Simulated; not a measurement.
# SrCu2Ge2: a trial structure relaxed

Where does SrCu2Ge2 go from the start given, structure listed in a database for this formula (I4/mmm, No. 139)?

Program: an electronic-structure code. Level of theory: DFT PBE, scalar-relativistic, plane waves, PAW. These are calculated values, not measurements.

1 further run of the same task is left out (it didn't finish).

### Step 1. The system as given

Symmetry: I4/mmm, No. 139, tetragonal system. Conventional cell: a = 4.243 Å, b = 4.243 Å, c = 10.233 Å, α = 90.00°, β = 90.00°, γ = 90.00°. Around Sr (site symmetry 4/mmm) lie 8 Ge at 3.27 Å and 8 Cu at 3.32 Å. Around Cu (site symmetry -4m2) lie 4 Ge at 2.47 Å. Ge (site symmetry 4mm) is surrounded by 4 Cu at 2.47 Å and 1 Ge at 2.60 Å.

As a file:

```cif
data_structure
_symmetry_space_group_name_H-M 'I4/mmm'
_symmetry_Int_Tables_number 139
_cell_length_a 4.2425
_cell_length_b 4.2425
_cell_length_c 10.2334
_cell_angle_alpha 90.000
_cell_angle_beta 90.000
_cell_angle_gamma 90.000
_cell_volume 184.19
loop_
_atom_site_label
_atom_site_type_symbol
_atom_site_symmetry_multiplicity
_atom_site_Wyckoff_symbol
_atom_site_fract_x
_atom_site_fract_y
_atom_site_fract_z
_atom_site_occupancy
Sr1 Sr 2 a 0.00000 0.00000 0.00000 1
Cu1 Cu 4 d 0.50000 0.00000 0.25000 1
Ge1 Ge 4 e 0.50000 0.50000 0.12698 1
```

### Step 2. Probe: one point at the start

input.yaml

```yaml
crystal:
  lattice:
    - [-2.121256355, 2.121256355, 5.1166793676]
    - [2.121256355, -2.121256355, 5.1166793676]
    - [2.121256355, 2.121256355, -5.1166793676]
  atoms:
    - { symbol: Sr, position: [0.0, 0.0, 0.0] }
    - { symbol: Cu, position: [0.25, 0.75, 0.5] }
    - { symbol: Cu, position: [0.75, 0.25, 0.5] }
    - { symbol: Ge, position: [0.6269779, 0.6269779, 0.0] }
    - { symbol: Ge, position: [0.3730221, 0.3730221, 0.0] }
basis:
  ecutwfc: 420
kpoints:
  mp_grid: { grid: [6, 6, 6] }
hamiltonian:
  xc: pbe
scf:
  occupations: { method: gaussian, width: 0.1 }
  lower_state_search: "off"
output:
  forces: true
  stress: true
  eigenvalues: true
```

Started as:

```sh
$ dft run input.yaml --threads 1 --pin off --max-ram 2560MiB --backend cpu --events-out ev --progress --plain --runs-dir out
```

The program printed (excerpt; [...] marks lines left out):

```text
[...]
SCF converged after 8 iterations
Free energy (F): -25386.358875 eV
[...]
E sigma→0 (E₀):  -25386.351132 eV
Entropy (-TS):   -0.015486 eV (-3.097 meV/atom)
Fermi energy:    11.732953 eV
[...]
--- Forces (eV/Å), atoms counted from 1 ---
  atom   1  Sr    -0.00000000    -0.00000000     0.00000000
  atom   2  Cu    -0.00000000    -0.00000000    -0.00000000
  atom   3  Cu     0.00000000     0.00000000     0.00000000
  atom   4  Ge    -0.00000000    -0.00000000    -0.09645816
  atom   5  Ge     0.00000000    -0.00000000     0.09645816
[...]
--- Stress (GPa, compression-positive) ---
        2.489516      -0.000000       0.000000
       -0.000000       2.489516      -0.000000
        0.000000      -0.000000       1.789779
  P = ⅓ Tr σ = 2.2563 GPa (22.563 kbar)
--- Band table (eV; the first three rows and the last of 30) ---
[...]
```

Wall time 3.6 s (1 thread of Intel Xeon 6975P-C (Granite Rapids), shared host); peak memory 0.5 GiB.

Read-out: pressure 2.3 GPa, largest force 0.10 eV/Å, gap on this mesh none (metal). By this gap the next run takes a mesh of 12×12×12.

### Step 3. Full relaxation

input.yaml: that of step 2 with these lines changed.

```diff
@@ -14,3 +14,3 @@
 kpoints:
-  mp_grid: { grid: [6, 6, 6] }
+  mp_grid: { grid: [12, 12, 12] }
 hamiltonian:
@@ -19,3 +19,2 @@
   occupations: { method: gaussian, width: 0.1 }
-  lower_state_search: "off"
 output:
@@ -24 +23,6 @@
   eigenvalues: true
+relax:
+  adjacent_minimum: "off"
+  f_tol: 0.01
+  max_steps: 80
+  cell: { stress_tol: 0.05 }
```

Started as:

```sh
$ dft run input.yaml --threads 1 --pin off --max-ram 2560MiB --backend cpu --events-out ev --progress --plain --runs-dir out
```

The program printed:

```text
Warning: RAYON_NUM_THREADS=1 ignored (pool sized by the plan → 1); use --threads N
Engine: dft, x86_64-unknown-linux-gnu
Pseudopotentials: kind: paw
Pseudopotential: Sr, paw, valence charge 10, recommended cutoff 420 eV (normal), Sr.paw
Pseudopotential: Cu, paw, valence charge 19, recommended cutoff 420 eV (normal), Cu.paw
Pseudopotential: Ge, paw, valence charge 14, recommended cutoff 420 eV (normal), Ge.paw
Functional definition: PBE
  parameter kappa = 0.804
  parameter beta = 0.06672455060314922
  exchange = pbe_x(kappa = kappa, mu = beta*pi^2/3)
  correlation = pbe_c(beta = beta)
Crystal: 5 atoms, lattice volume = 92.095 Å³
Basis set: ecut = 420 eV, 1761 PW (Γ), exchange–correlation on 80×80×80 points (8 copies of the dense FFT grid, shifted against one another)
Bands: 46, of which v1, the nominal top of the filled ones, is band 38 counted from 1 (37 counted from 0)
Symmetry: 16 space group operations
Space group: I4/mmm (ITA 139), of the structure as read, at distance tolerance 4.5e-5 Å
k-points: 163 of 1728
Non-local potential: Sr, projectors of the file, l = 0: 3, l = 1: 2, l = 2: 2
Non-local potential: Cu, projectors of the file, l = 0: 3, l = 1: 2, l = 2: 3, l = 3: 1
Non-local potential: Ge, projectors of the file, l = 0: 2, l = 1: 2, l = 2: 3, l = 3: 1
PAW form: soft (Blöchl's): semilocal exchange-correlation on the pseudo side does not see the compensation charge
PAW one-centre angular grid: Sr, 110 points (default); XC on 64 Gauss nodes
PAW one-centre angular grid: Cu, 590 points (default); XC on 64 Gauss nodes
PAW one-centre angular grid: Ge, 590 points (default); XC on 64 Gauss nodes
Initial density: superposition of atomic densities (neutral atoms: chi_scale 0, normalization atom), corrected by the library's trained network
Initial wavefunctions: pseudopotential atomic-orbital guess
Functional: x = pbe(κ = 0.804, μ = 0.2195149727645171), c = pbe(β = 0.06672455060314922)
SCF iter   1: F=—  HF=-25386.390068 eV  |F-HF|=—  |Δ(HF+E_count)|=         —  Δρ=2.31e-3  dr2=5.37e-3  ethr=1.77e-3  ⟨swp⟩=7.0  Hψ=31019  notcnv=0  defer=80
preconditioner: auto → Kerker (q_TF=auto, 2.642 Å⁻¹)  [metal: Δε(μ)=0.008 eV  Ē_g=16.104 eV  σ=0.100 eV  W_gap=0.05  n_scr=32 (ndim 8)  ℏωp=29.5 eV  f_vac=0.000  D(μ)=1.73/eV (n_scr^D=10)]
SCF iter   2: F=—  HF=-25386.394251 eV  |F-HF|=—  |Δ(HF+E_count)|=   4.18e-3  Δρ=1.01e-3  dr2=6.15e-4  ethr=7.07e-6  ⟨swp⟩=2.1  Hψ=11902  notcnv=0  defer=109
SCF iter   3: F=—  HF=-25386.394190 eV  |F-HF|=—  |Δ(HF+E_count)|=   6.01e-5  Δρ=4.33e-4  dr2=2.06e-4  ethr=8.09e-7  ⟨swp⟩=2.1  Hψ=9773  notcnv=0  defer=109
SCF iter   4: F=—  HF=-25386.394215 eV  |F-HF|=—  |Δ(HF+E_count)|=   2.44e-5  Δρ=2.34e-4  dr2=7.71e-5  ethr=2.71e-7  ⟨swp⟩=1.6  Hψ=7154  notcnv=0  defer=109
SCF iter   5: F=—  HF=-25386.394204 eV  |F-HF|=—  |Δ(HF+E_count)|=   1.12e-5  Δρ=6.98e-5  dr2=1.01e-5  ethr=1.01e-7  ⟨swp⟩=2.0  Hψ=9624  notcnv=0  defer=109
SCF iter   6: F=—  HF=-25386.394203 eV  |F-HF|=—  |Δ(HF+E_count)|=   4.16e-7  Δρ=4.42e-5  dr2=3.60e-6  ethr=1.33e-8  ⟨swp⟩=2.0  Hψ=11667  notcnv=0  defer=109
SCF iter   7: F=—  HF=-25386.394203 eV  |F-HF|=—  |Δ(HF+E_count)|=   5.43e-7  Δρ=2.40e-5  dr2=1.58e-6  ethr=4.74e-9  ⟨swp⟩=2.0  Hψ=8844  notcnv=0  defer=109
SCF iter   8: F=—  HF=-25386.394202 eV  |F-HF|=—  |Δ(HF+E_count)|=   3.72e-7  Δρ=6.93e-6  dr2=1.48e-7  ethr=2.08e-9  ⟨swp⟩=2.0  Hψ=8828  notcnv=0  defer=109
SCF iter   9: F=-25386.394202 eV  HF=-25386.394202 eV  |F-HF|=6.97e-8  |Δ(HF+E_count)|=   1.92e-8  Δρ=6.15e-6  dr2=7.75e-8  ethr=1.32e-10  ⟨swp⟩=9.0  Hψ=30211  notcnv=0
SCF 1 converged in 9 iterations: F = -25386.394202 eV  dr2 = 7.75e-8
relax step   1: F+E_penalty+E_count = -25386.39420228 eV  Δ(F+E_penalty+E_count) = +0.000e0 eV  max|allowed force component| = 6.978e-2 eV/Å  Δτ_max = 0.0000 Å  P = +2.230 GPa  Ω = 92.095 Å³  (9 SCF iters, dr2 threshold 1.00e-7 eV, accepted)
Crystal: 5 atoms, lattice volume = 94.380 Å³
Basis set: ecut = 420 eV, 1841 PW (Γ), exchange–correlation on 80×80×80 points (8 copies of the dense FFT grid, shifted against one another)
Initial density: handed on by an earlier stage of this run
Initial wavefunctions: those handed on with the density
iter 1 solved again at ethr=7.32e-5 eV; its pass at ethr=3.10e-3 eV (dr2=5.56e-2 eV) is discarded
SCF iter   1: F=—  HF=-25386.420666 eV  |F-HF|=—  |Δ(HF+E_count)|=         —  Δρ=7.94e-3  dr2=5.63e-2  ethr=7.32e-5  ⟨swp⟩=1.5  Hψ=32403  notcnv=0
preconditioner: auto → Kerker (q_TF=auto, 2.632 Å⁻¹)  [metal: Δε(μ)=0.025 eV  Ē_g=16.054 eV  σ=0.100 eV  W_gap=0.14  n_scr=32 (ndim 8)  ℏωp=29.1 eV  f_vac=0.000  D(μ)=1.73/eV (n_scr^D=10)]
SCF iter   2: F=—  HF=-25386.413575 eV  |F-HF|=—  |Δ(HF+E_count)|=   7.09e-3  Δρ=1.46e-3  dr2=5.78e-3  ethr=7.32e-5  ⟨swp⟩=2.0  Hψ=9480  notcnv=0
SCF iter   3: F=—  HF=-25386.412068 eV  |F-HF|=—  |Δ(HF+E_count)|=   1.51e-3  Δρ=1.35e-3  dr2=3.91e-3  ethr=7.60e-6  ⟨swp⟩=2.0  Hψ=9183  notcnv=0
SCF iter   4: F=—  HF=-25386.411388 eV  |F-HF|=—  |Δ(HF+E_count)|=   6.80e-4  Δρ=4.28e-4  dr2=3.37e-4  ethr=5.14e-6  ⟨swp⟩=2.0  Hψ=8827  notcnv=0
SCF iter   5: F=—  HF=-25386.411334 eV  |F-HF|=—  |Δ(HF+E_count)|=   5.39e-5  Δρ=1.26e-4  dr2=2.92e-5  ethr=4.44e-7  ⟨swp⟩=2.0  Hψ=9747  notcnv=0
SCF iter   6: F=—  HF=-25386.411336 eV  |F-HF|=—  |Δ(HF+E_count)|=   1.99e-6  Δρ=4.65e-5  dr2=2.15e-6  ethr=3.84e-8  ⟨swp⟩=2.0  Hψ=10424  notcnv=0
SCF iter   7: F=—  HF=-25386.411335 eV  |F-HF|=—  |Δ(HF+E_count)|=   3.09e-7  Δρ=2.19e-5  dr2=3.86e-7  ethr=6.58e-10  ⟨swp⟩=7.2  Hψ=35289  notcnv=0
SCF iter   8: F=-25386.411335 eV  HF=-25386.411335 eV  |F-HF|=1.12e-8  |Δ(HF+E_count)|=   3.25e-7  Δρ=7.49e-6  dr2=4.77e-8  ethr=5.08e-10  ⟨swp⟩=4.2  Hψ=24374  notcnv=0
SCF 2 converged in 8 iterations: F = -25386.411335 eV  dr2 = 4.77e-8
relax step   2: F+E_penalty+E_count = -25386.41133495 eV  Δ(F+E_penalty+E_count) = -1.713e-2 eV  max|allowed force component| = 7.575e-2 eV/Å  Δτ_max = 0.0092 Å  P = +0.371 GPa  Ω = 94.380 Å³  energy of the carried Pulay correction = -6.199e-4 eV  (8 SCF iters, dr2 threshold 5.00e-7 eV, accepted)
Crystal: 5 atoms, lattice volume = 94.753 Å³
Basis set: ecut = 420 eV, 1865 PW (Γ), exchange–correlation on 80×80×80 points (8 copies of the dense FFT grid, shifted against one another)
iter 1 solved again at ethr=2.14e-6 eV; its pass at ethr=3.10e-3 eV (dr2=1.63e-3 eV) is discarded
SCF iter   1: F=—  HF=-25386.412416 eV  |F-HF|=—  |Δ(HF+E_count)|=         —  Δρ=1.50e-3  dr2=1.71e-3  ethr=2.14e-6  ⟨swp⟩=2.3  Hψ=31014  notcnv=0
preconditioner: auto → Kerker (q_TF=auto, 2.630 Å⁻¹)  [metal: Δε(μ)=0.014 eV  Ē_g=15.988 eV  σ=0.100 eV  W_gap=0.08  n_scr=32 (ndim 8)  ℏωp=29.1 eV  f_vac=0.000  D(μ)=1.75/eV (n_scr^D=10)]
SCF iter   2: F=—  HF=-25386.412197 eV  |F-HF|=—  |Δ(HF+E_count)|=   2.19e-4  Δρ=2.58e-4  dr2=1.10e-4  ethr=2.14e-6  ⟨swp⟩=2.0  Hψ=9132  notcnv=0
SCF iter   3: F=—  HF=-25386.412151 eV  |F-HF|=—  |Δ(HF+E_count)|=   4.65e-5  Δρ=2.28e-4  dr2=7.79e-5  ethr=1.45e-7  ⟨swp⟩=2.0  Hψ=9439  notcnv=0
SCF iter   4: F=—  HF=-25386.412138 eV  |F-HF|=—  |Δ(HF+E_count)|=   1.30e-5  Δρ=5.71e-5  dr2=5.36e-6  ethr=1.02e-7  ⟨swp⟩=2.0  Hψ=9042  notcnv=0
SCF iter   5: F=—  HF=-25386.412138 eV  |F-HF|=—  |Δ(HF+E_count)|=   2.90e-7  Δρ=1.50e-5  dr2=4.79e-7  ethr=7.05e-9  ⟨swp⟩=2.0  Hψ=9763  notcnv=0
SCF iter   6: F=-25386.412138 eV  HF=-25386.412138 eV  |F-HF|=9.95e-8  |Δ(HF+E_count)|=   2.18e-8  Δρ=6.47e-6  dr2=5.13e-8  ethr=5.50e-10  ⟨swp⟩=6.4  Hψ=31684  notcnv=0
SCF 3 converged in 6 iterations: F = -25386.412138 eV  dr2 = 5.13e-8
relax step   3: F+E_penalty+E_count = -25386.41213775 eV  Δ(F+E_penalty+E_count) = -8.028e-4 eV  max|allowed force component| = 2.950e-2 eV/Å  Δτ_max = 0.0039 Å  P = +0.047 GPa  Ω = 94.753 Å³  energy of the carried Pulay correction = -7.195e-4 eV  (6 SCF iters, dr2 threshold 4.18e-7 eV, accepted)
Crystal: 5 atoms, lattice volume = 94.792 Å³
iter 1 solved again at ethr=6.17e-8 eV; its pass at ethr=3.10e-3 eV (dr2=4.69e-5 eV) is discarded
SCF iter   1: F=—  HF=-25386.412238 eV  |F-HF|=—  |Δ(HF+E_count)|=         —  Δρ=3.06e-4  dr2=4.91e-5  ethr=6.17e-8  ⟨swp⟩=2.1  Hψ=26686  notcnv=0
preconditioner: auto → Kerker (q_TF=auto, 2.630 Å⁻¹)  [metal: Δε(μ)=0.020 eV  Ē_g=15.977 eV  σ=0.100 eV  W_gap=0.11  n_scr=32 (ndim 8)  ℏωp=29.0 eV  f_vac=0.000  D(μ)=1.75/eV (n_scr^D=10)]
SCF iter   2: F=—  HF=-25386.412224 eV  |F-HF|=—  |Δ(HF+E_count)|=   1.35e-5  Δρ=9.53e-5  dr2=4.12e-6  ethr=6.17e-8  ⟨swp⟩=2.0  Hψ=9168  notcnv=0
SCF iter   3: F=—  HF=-25386.412224 eV  |F-HF|=—  |Δ(HF+E_count)|=   7.81e-7  Δρ=5.86e-5  dr2=2.23e-6  ethr=5.42e-9  ⟨swp⟩=2.0  Hψ=9356  notcnv=0
SCF iter   4: F=—  HF=-25386.412223 eV  |F-HF|=—  |Δ(HF+E_count)|=   2.50e-7  Δρ=1.51e-5  dr2=2.71e-7  ethr=2.93e-9  ⟨swp⟩=2.0  Hψ=9114  notcnv=0
iter 5 did not close the SCF: its close was put off for the readings that it lacked (scf_convergence_deferred on its scf_iter line)
SCF iter   5: F=-25386.412223 eV  HF=-25386.412223 eV  |F-HF|=3.76e-8  |Δ(HF+E_count)|=   4.35e-9  Δρ=4.03e-6  dr2=3.27e-8  ethr=3.56e-10  ⟨swp⟩=2.0  Hψ=12194  notcnv=0
SCF iter   6: F=-25386.412223 eV  HF=-25386.412223 eV  |F-HF|=6.80e-9  |Δ(HF+E_count)|=   8.67e-9  Δρ=1.71e-6  dr2=7.38e-9  ethr=4.30e-11  ⟨swp⟩=2.3  Hψ=25719  notcnv=0
SCF 4 converged in 6 iterations: F = -25386.412223 eV  dr2 = 7.38e-9
relax step   4: F+E_penalty+E_count = -25386.41222336 eV  Δ(F+E_penalty+E_count) = -8.560e-5 eV  max|allowed force component| = 2.335e-3 eV/Å  Δτ_max = 0.0029 Å  P = -0.007 GPa  Ω = 94.792 Å³  energy of the carried Pulay correction = -7.302e-4 eV  (6 SCF iters, dr2 threshold 5.44e-8 eV, accepted)
Initial wavefunctions: pseudopotential atomic-orbital guess (no wavefunctions were taken with the density)
iter 1 solved again at ethr=3.14e-6 eV; its pass at ethr=3.10e-3 eV (dr2=2.39e-3 eV) is discarded
SCF iter   1: F=—  HF=-25386.408026 eV  |F-HF|=—  |Δ(HF+E_count)|=         —  Δρ=8.46e-4  dr2=1.55e-5  ethr=3.14e-6  ⟨swp⟩=3.0  Hψ=47480  notcnv=0
eigensolver tolerance schedule: the retry pair's looser diagonalisation over-reported the residual by 153.55 of it (diagonalisation noise at 0.18 of the residual, at the tolerance the schedule requests for it); recorded, not acted on — ethr = c·dr2/N_el stays at c = 1.0e-1
preconditioner: auto → Kerker (q_TF=auto, 2.630 Å⁻¹)  [metal: Δε(μ)=0.019 eV  Ē_g=15.977 eV  σ=0.100 eV  W_gap=0.11  n_scr=32 (ndim 8)  ℏωp=29.0 eV  f_vac=0.000  D(μ)=1.75/eV (n_scr^D=10)]
SCF iter   2: F=—  HF=-25386.411670 eV  |F-HF|=—  |Δ(HF+E_count)|=   3.64e-3  Δρ=4.30e-4  dr2=3.72e-6  ethr=2.03e-8  ⟨swp⟩=2.2  Hψ=13435  notcnv=0
SCF iter   3: F=—  HF=-25386.412912 eV  |F-HF|=—  |Δ(HF+E_count)|=   1.24e-3  Δρ=3.00e-5  dr2=3.25e-7  ethr=4.89e-9  ⟨swp⟩=2.0  Hψ=9883  notcnv=0
SCF iter   4: F=—  HF=-25386.412914 eV  |F-HF|=—  |Δ(HF+E_count)|=   1.80e-6  Δρ=7.51e-6  dr2=1.23e-8  ethr=4.28e-10  ⟨swp⟩=2.0  Hψ=13341  notcnv=0
SCF iter   5: F=—  HF=-25386.412914 eV  |F-HF|=—  |Δ(HF+E_count)|=   3.24e-7  Δρ=2.36e-6  dr2=7.16e-9  ethr=1.61e-11  ⟨swp⟩=2.4  Hψ=11543  notcnv=0
SCF iter   6: F=—  HF=-25386.412914 eV  |F-HF|=—  |Δ(HF+E_count)|=  8.62e-10  Δρ=1.40e-6  dr2=2.54e-9  ethr=9.42e-12  ⟨swp⟩=1.2  Hψ=7526  notcnv=0
SCF iter   7: F=—  HF=-25386.412914 eV  |F-HF|=—  |Δ(HF+E_count)|=  1.09e-11  Δρ=3.34e-7  dr2=3.07e-10  ethr=3.35e-12  ⟨swp⟩=1.9  Hψ=7888  notcnv=0
SCF iter   8: F=—  HF=-25386.412914 eV  |F-HF|=—  |Δ(HF+E_count)|=  2.18e-11  Δρ=3.77e-7  dr2=2.67e-10  ethr=1.00e-12  ⟨swp⟩=2.0  Hψ=11553  notcnv=0
SCF iter   9: F=-25386.412914 eV  HF=-25386.412914 eV  |F-HF|=0.00e0  |Δ(HF+E_count)|=  2.18e-11  Δρ=5.76e-8  dr2=3.19e-12  ethr=1.00e-12  ⟨swp⟩=4.0  Hψ=29111  notcnv=0
SCF 5 converged in 9 iterations: F = -25386.412914 eV  dr2 = 3.19e-12
relax step   5: F+E_penalty+E_count = -25386.41291414 eV  Δ(F+E_penalty+E_count) = -6.908e-4 eV  max|allowed force component| = 2.242e-3 eV/Å  Δτ_max = 0.0000 Å  P = -0.012 GPa  Ω = 94.792 Å³  stress off target by 1.77e-2 GPa  SCF on the basis re-selected at this cell (its energy is not comparable with the rows above)  (9 SCF iters)
basis re-selected at this cell: Δ(F+E_penalty+E_count) = -6.908e-4 eV, ΔP = -0.005 GPa vs the last step (what re-selecting the basis moved, of the pressure what is left beyond the Pulay correction that the steps carried, after the strain that the cell walked since its last selection, with what the two solves' SCF thresholds leave and, on support functions, any second-order correction that the steps lacked; it is no measure of the basis error at this ecutwfc). This SCF's stress stands 1.77e-2 GPa from its target on what of the cell is left free (relax.cell.stress_tol is 5.00e-2 GPa) and its largest allowed force component is 2.24e-3 eV/Å (relax.f_tol is 1.00e-2 eV/Å): within both
SCF converged after 9 iterations
Free energy (F): -25386.412914 eV
Harris-Foulkes:  -25386.412914 eV  (|F-HF|=0.00e0)
Internal energy: -25386.404166 eV  (E = F + TS)
E sigma→0 (E₀):  -25386.408540 eV
Entropy (-TS):   -0.008748 eV (-1.750 meV/atom)
Fermi energy:    11.362368 eV
--- Per-component energies (eV) ---
  E_band       = -1197.795502
  E_kinetic    = 1068.328772
  E_local      = -16135.910147  (includes V_loc(G=0)·N_el)
  E_nonlocal   = 1818.040802
  E_hartree    = 7072.926074
  E_xc         = -504.068313
  E_vxc        = -523.128873  (∫ρ·V_xc dr)
  E_paw        = -10060.470681  (= ΣΔE_a)
  E_vpaw       = -1570.979285  (= ΣTr[D̂ρ^β])
  E_aug_tail   = 0.001249  (compensation charges beyond the density's cutoff)
  E_ewald      = -8645.251924
  E_smearing   = -0.008748  (= −TS)
  E_closure    = -0.000000  (closes the sum)
  Σ components = -25386.412914   (vs F -25386.412914, Δ=0.00e0)
--- Forces (eV/Å), atoms counted from 1 ---
  atom   1  Sr    -0.00000000     0.00000000    -0.00000000
  atom   2  Cu     0.00000000     0.00000000     0.00000000
  atom   3  Cu     0.00000000    -0.00000000     0.00000000
  atom   4  Ge    -0.00000000    -0.00000000    -0.00224217
  atom   5  Ge     0.00000000     0.00000000     0.00224217
  max |Σ_I F_I| component: 1.73e-17 eV/Å
--- Stress (GPa, compression-positive) ---
       -0.009290       0.000000       0.000000
        0.000000      -0.009290       0.000000
       -0.000000       0.000000      -0.017678
  P = ⅓ Tr σ = -0.0121 GPa (-0.121 kbar)
--- Band table (eV; the first three rows and the last of 163) ---
  k-point 0: bands = ["-101.4395", "-101.4389", "-58.8229", "-58.8219", "-58.8071", "-58.8071", "-58.8011", "-58.8011", "-23.4486", "-12.8555", "-12.8011", "-12.8011", "-12.7525", "-12.7525", "-12.7467", "-12.7426", "-12.7369", "-12.7264", "-12.7190", "-5.5534", "-5.4974", "-5.4974", "0.7046", "4.1299", "6.3788", "7.7202", "7.7202", "7.8866", "8.3876", "8.3882", "8.3882", "8.5655", "8.7128", "8.9294", "9.0414", "10.0599", "10.0599", "12.2639", "12.4890", "12.4890", "13.4858", "14.5756", "14.9163", "15.9483", "17.1669", "18.0298"]
  k-point 1: bands = ["-101.4395", "-101.4389", "-58.8228", "-58.8219", "-58.8071", "-58.8066", "-58.8015", "-58.8010", "-23.4479", "-12.8555", "-12.8015", "-12.8012", "-12.7526", "-12.7522", "-12.7465", "-12.7422", "-12.7369", "-12.7265", "-12.7187", "-5.5510", "-5.5112", "-5.5053", "0.8076", "4.1027", "6.4518", "7.6298", "7.7467", "7.9267", "8.2142", "8.3475", "8.5520", "8.6003", "8.6858", "8.8901", "8.9144", "9.8602", "10.0577", "11.5958", "11.9375", "13.3456", "14.0825", "14.6226", "15.3467", "16.4366", "17.0920", "17.9977"]
  k-point 2: bands = ["-101.4394", "-101.4390", "-58.8227", "-58.8220", "-58.8072", "-58.8054", "-58.8027", "-58.8009", "-23.4458", "-12.8555", "-12.8026", "-12.8014", "-12.7531", "-12.7515", "-12.7459", "-12.7412", "-12.7370", "-12.7272", "-12.7181", "-5.5447", "-5.5445", "-5.5268", "1.0891", "4.0395", "6.5880", "7.4746", "7.8236", "8.0022", "8.0529", "8.1113", "8.5235", "8.6158", "8.6252", "8.7772", "8.8542", "9.6428", "10.0462", "10.9955", "11.1996", "14.4820", "14.8664", "15.4555", "15.6135", "16.8688", "16.9537", "17.0519"]
  k-point 162: bands = ["-101.4395", "-101.4389", "-58.8229", "-58.8219", "-58.8071", "-58.8071", "-58.8011", "-58.8011", "-23.4483", "-12.8577", "-12.8056", "-12.8056", "-12.7494", "-12.7478", "-12.7478", "-12.7399", "-12.7330", "-12.7303", "-12.7162", "-5.5922", "-5.4988", "-5.4988", "1.9240", "2.0193", "7.0787", "7.7386", "7.7386", "7.8947", "8.1021", "8.2865", "8.2865", "8.4087", "8.7131", "9.0413", "9.9448", "9.9448", "11.7886", "12.0807", "13.1722", "13.1992", "13.8884", "13.8884", "15.9463", "16.1815", "16.6501", "16.7509"]
--- Relaxed structure (4 steps of the walk, 4 accepted, 1 SCFs on fresh bases) ---
  F+E_penalty+E_count = -25386.41291414 eV   max|allowed force component| = 2.242e-3 eV/Å   (the final SCF, on the basis selected at the relaxed cell)
  cell:  # Å, volume = 94.7925 Å³
    - [-2.1464487911093175, 2.1464487911093175, 5.143667410804688]
    - [2.1464487911093175, -2.1464487911093175, 5.143667410804688]
    - [2.1464487911093175, 2.1464487911093175, -5.143667410804688]
  atoms:
    - { symbol: Sr, position: [8.475826563226972e-21, 8.475826563227496e-21, 2.6038846658832194e-34] }
    - { symbol: Cu, position: [0.25, 0.75, 0.5] }
    - { symbol: Cu, position: [0.75, 0.25, 0.5] }
    - { symbol: Ge, position: [0.627215268422014, 0.627215268422014, -1.0506642747372688e-33] }
    - { symbol: Ge, position: [0.3727847315779859, 0.3727847315779859, -1.1149187215526707e-33] }
```

Wall time 100 s (1 thread of Intel Xeon 6975P-C (Granite Rapids), shared host); peak memory 0.8 GiB.

The steps of the relaxation:

| step | energy from step 1 (eV/cell) | largest force component (eV/Å) | pressure (GPa) | volume (Å³) |
| --- | --- | --- | --- | --- |
| 1 | 0.0000 | 0.0698 | 2.23 | 92.09 |
| 2 | -0.0171 | 0.0758 | 0.37 | 94.38 |
| 3 | -0.0179 | 0.0295 | 0.05 | 94.75 |
| 4 | -0.0180 | 0.0023 | -0.01 | 94.79 |
| 5 | -0.0187 | 0.0022 | -0.01 | 94.79 |

Step 1 is the start. Step 5 repeats the geometry before it on a plane-wave basis chosen anew for that cell, so its energy need not be comparable with the rows above.

Lengths and angles in the start's conventional setting:

|  | before | after | change |
| --- | --- | --- | --- |
| a (Å) | 4.243 | 4.293 | +1.2 % |
| b (Å) | 4.243 | 4.293 | +1.2 % |
| c (Å) | 10.233 | 10.287 | +0.5 % |
| volume (Å³/atom) | 18.42 | 18.96 | +2.9 % |
| shortest distance (Å) | 2.467 | 2.491 | +1.0 % |
| space group (0.01 Å) | I4/mmm | I4/mmm | same |

The run keeps the 16 symmetry operations of the start, so it could not have lowered the symmetry.

[end of part 1 of 2]
